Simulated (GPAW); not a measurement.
A run of GPAW 26.7.0 is set up as follows.

run.py

```python
from ase import Atoms
from ase.calculators.mixing import SumCalculator
from ase.filters import FrechetCellFilter
from ase.io import write
from ase.optimize import BFGS
from dftd3.ase import DFTD3
from gpaw import GPAW, PW, setup_paths

setup_paths.insert(0, '.')

atoms = Atoms(['Sn', 'Al'],
              cell=[[4.1981056157, 0.0, 0.0],
                    [-2.0990528078, 3.6356661109, 0.0],
                    [0.0, 0.0, 3.306847]],
              scaled_positions=[[0.3333333333, 0.6666666667, 0.5],
                                [0.0, 0.0, 0.0]],
              pbc=True)

calc = GPAW(mode=PW(600),
            xc='PBEsol',
            kpts={'size': (6, 6, 7), 'gamma': True},
            occupations={'name': 'fermi-dirac', 'width': 0.05},
            nbands=17,
            convergence={'density': 1e-05, 'forces': 0.0001},
            maxiter=150,
            txt='gpaw.txt')
atoms.calc = SumCalculator([calc, DFTD3(damping='d3bj', params_tweaks=dict(method='pbesol', atm=True))])
opt = BFGS(FrechetCellFilter(atoms), trajectory='relax.traj', logfile='-')
done = opt.run(fmax=0.02, steps=60)
calc.write('gs.gpw')
write('result.traj', atoms)
print('Converged:', done)
print('Cell:', atoms.cell.cellpar().round(4))
print('Volume:', round(atoms.get_volume(), 4))
print(atoms.get_scaled_positions().round(5))
```

Potentials or basis: PAW data sets generated in the run's folder for this functional, pw.

Run with:

```console
$ gpaw-setup -f PBEsol Al Sn
$ OMP_NUM_THREADS=1 python run.py
```

Question: Predict the space group after relaxing (to 0.05 Å).

Answer: P-6m2 (No. 187).

Question: Predict the relaxed volume.

Answer: 23.47 Å³/atom.

Step by step:
| step | energy change (eV) | largest force (eV/Å) | pressure (GPa) | volume (Å³) |
| --- | --- | --- | --- | --- |
| 1 | 0.0000 | 0.0000 | -4.17 | 50.47 |
| 2 | -0.0215 | 0.0000 | -3.48 | 49.77 |
| 3 | -0.0645 | 0.0000 | 0.51 | 46.61 |
| 4 | -0.0653 | 0.0000 | -0.07 | 46.99 |
| 5 | -0.0653 | 0.0000 | 0.01 | 46.94 |

Caveat: the real-space grid changes only in steps as the cell moves; pairwise dispersion overbinds metals, which lowers pressure and volume.

Run time: the GPAW run behind this (2 atoms in its input) took 86 s of wall time on one thread of Intel Xeon Platinum 8259CL (Skylake/Cascade Lake). The host was shared with other jobs.
